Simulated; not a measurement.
Debugging a convergence test of the k-point mesh of Bi2Te3, space group R3m (the Python package of the program (0.2.0)).

`bi2te3_kconv.py`:
```python
# -*- coding: utf-8 -*-
import dft as az
import pandas as pd


def main():
    structure = (
        az.Lattice.from_parameters(4.417, 4.417, 29.84, alpha=90, beta=90, gamma=120)
        .space_group(160)
        .atom("Bi", (0.0, 0.0, 0.188))
        .atom("Bi", (1 / 3, 2 / 3, 0.264667))
        .atom("Te", (1 / 3, 2 / 3, 0.055667))
        .atom("Te", (2 / 3, 1 / 3, 0.133333))
        .atom("Te", (0.0, 0.0, 0.0))
        .primitive()
    )

    setup = (
        structure.calculation()
        .scf(tolerance=1e-09)
        .functional("pbe")
        .basis(28 * az.Ry)
        .occupations("Fixed")
        .stress()
    )

    rows = []
    for value in [(2, 2, 2), (3, 3, 3), (4, 4, 4), (5, 5, 5), (6, 6, 6), (7, 7, 7)]:
        r = setup.kpoints(*value).run().report
        rows.append((value, r["free_energy_ev"] / len(r["lattice"]["sites"]), r["n_iterations"], sum(r["stress_gpa"][i][i] for i in range(3)) / 3, r["n_kpoints"]))

    table = pd.DataFrame(rows, columns=["mesh", "F/atom (eV)", "iterations", "P (GPa)", "k-points"])
    print(table.round(5).to_string(index=False))

    for row in rows[:-1]:
        shift = 1000 * (row[1] - rows[-1][1])
        print(f"{row[0]}: {shift:+.2f} meV/atom" + ("  (within 2 meV)" if abs(shift) < 2 else ""))


if __name__ == "__main__":
    main()
```

```console
$ python bi2te3_kconv.py
DeckWarning: basis.ecutwfc = 380.959407443832 eV is below the records' recommended 420 eV, and the density's cutoff is lower with it unless basis.ecutrho_ratio is high enough to keep the records' density cutoff: compare with a run at a higher cutoff
DeckWarning: output.stress: scf.convergence.dr2_threshold = 1e-9 eV is looser than the 5e-10 eV advised for a printed stress (1e-10 eV for each atom of the cell: 5). What an SCF threshold leaves in a stress goes as its square root, and in the free energy as the threshold itself, and one threshold admits the most on a small cell: of the crystals measured, under no hybrid functional and no lock of the moments, on runs that ended without the residual-converged pass, on stresses that held no [...]
RunWarning: iter 1: σ=0 fill of 39 bands saw a band overlap (occupied 9.5150 eV > unoccupied 9.4642 eV) — on an unconverged iterate often a transient of an unconverged empty band; one that stands at the close is told there (band_overlap_at_count); if the run fails to converge, the spectrum is likely genuinely metallic at σ=0 — use a smearing of finite width or the tetrahedron method (which not every kind of run takes: see the entry of scf.occupations.method in the input reference), with at [...]
RunWarning: the bands overlap at the fill by count (39 filled at each k-point of a channel): the highest filled level, 9.549711 eV at k-index 5, stands 0.1048 eV over the lowest empty one, 9.444887 eV at k-index 2, so that a fill of the lowest levels lies lower and no gap is reported. A metal, or a carrier in a host's bands, wants a smearing of finite width or the tetrahedron method (`scf.occupations.method`). A defect's level that its images broaden is meant whole, and this fill is then the right one; a shifted mesh or single k-points narrow the overlap
     mesh  F/atom (eV)  iterations  P (GPa)  k-points
(2, 2, 2)  -9146.32727          11  3.17635         4
(3, 3, 3)  -9146.54319          10  1.52868         6
(4, 4, 4)  -9146.52482          11  1.56084        13
(5, 5, 5)  -9146.52930          10  1.59167        19
(6, 6, 6)  -9146.53134          10  1.63488        32
(7, 7, 7)  -9146.53456          10  1.64690        44
(2, 2, 2): +207.29 meV/atom
(3, 3, 3): -8.62 meV/atom
(4, 4, 4): +9.74 meV/atom
(5, 5, 5): +5.26 meV/atom
(6, 6, 6): +3.22 meV/atom
```
(Warnings from the package without file and line, shortened, repeats left out.)

No error stopped it. What is wrong with the input all the same?

The fault: fixed occupations, though the bands overlap at this level of theory. Mended:

`bi2te3_kconv.py`
```python
# -*- coding: utf-8 -*-
import dft as az
import pandas as pd


def main():
    structure = (
        az.Lattice.from_parameters(4.417, 4.417, 29.84, alpha=90, beta=90, gamma=120)
        .space_group(160)
        .atom("Bi", (0.0, 0.0, 0.188))
        .atom("Bi", (1 / 3, 2 / 3, 0.264667))
        .atom("Te", (1 / 3, 2 / 3, 0.055667))
        .atom("Te", (2 / 3, 1 / 3, 0.133333))
        .atom("Te", (0.0, 0.0, 0.0))
        .primitive()
    )

    setup = (
        structure.calculation()
        .scf(tolerance=1e-09)
        .functional("pbe")
        .basis(28 * az.Ry)
        .occupations("fermi_dirac", width=0.05)
        .stress()
    )

    rows = []
    for value in [(2, 2, 2), (3, 3, 3), (4, 4, 4), (5, 5, 5), (6, 6, 6), (7, 7, 7)]:
        r = setup.kpoints(*value).run().report
        rows.append((value, r["free_energy_ev"] / len(r["lattice"]["sites"]), r["n_iterations"], sum(r["stress_gpa"][i][i] for i in range(3)) / 3, r["n_kpoints"]))

    table = pd.DataFrame(rows, columns=["mesh", "F/atom (eV)", "iterations", "P (GPa)", "k-points"])
    print(table.round(5).to_string(index=False))

    for row in rows[:-1]:
        shift = 1000 * (row[1] - rows[-1][1])
        print(f"{row[0]}: {shift:+.2f} meV/atom" + ("  (within 2 meV)" if abs(shift) < 2 else ""))


if __name__ == "__main__":
    main()
```

The mended script runs so:

```console
$ python bi2te3_kconv.py
DeckWarning: basis.ecutwfc = 380.959407443832 eV is below the records' recommended 420 eV, and the density's cutoff is lower with it unless basis.ecutrho_ratio is high enough to keep the records' density cutoff: compare with a run at a higher cutoff
DeckWarning: output.stress: scf.convergence.dr2_threshold = 1e-9 eV is looser than the 5e-10 eV advised for a printed stress (1e-10 eV for each atom of the cell: 5). What an SCF threshold leaves in a stress goes as its square root, and in the free energy as the threshold itself, and one threshold admits the most on a [...]
     mesh  F/atom (eV)  iterations  P (GPa)  k-points
(2, 2, 2)  -9146.33193          11  3.30143         4
(3, 3, 3)  -9146.54461          10  1.57390         6
(4, 4, 4)  -9146.53082          11  1.58655        13
(5, 5, 5)  -9146.53045           9  1.62331        19
(6, 6, 6)  -9146.53353          11  1.67988        32
(7, 7, 7)  -9146.53617          11  1.67480        44
(2, 2, 2): +204.25 meV/atom
(3, 3, 3): -8.44 meV/atom
(4, 4, 4): +5.36 meV/atom
(5, 5, 5): +5.72 meV/atom
(6, 6, 6): +2.64 meV/atom
```
(Warnings from the package without file and line, shortened.)

The cutoff lies under the one recommended for these potentials. Under the recommended cutoff a pressure can be off by several GPa, even in sign. Pressure is positive in compression. Spin-orbit coupling, which matters for elements this heavy, is left out. The starting cell is as deposited in a crystallographic database; the results hold for this polymorph, which needn't be the stable one. Shifts are counted from the finest mesh, which is itself no proven limit. Run time: 37 s on 1 thread of Intel(R) Xeon(R) 6975P-C (Granite Rapids) (shared host), peak memory 0.6 GiB.
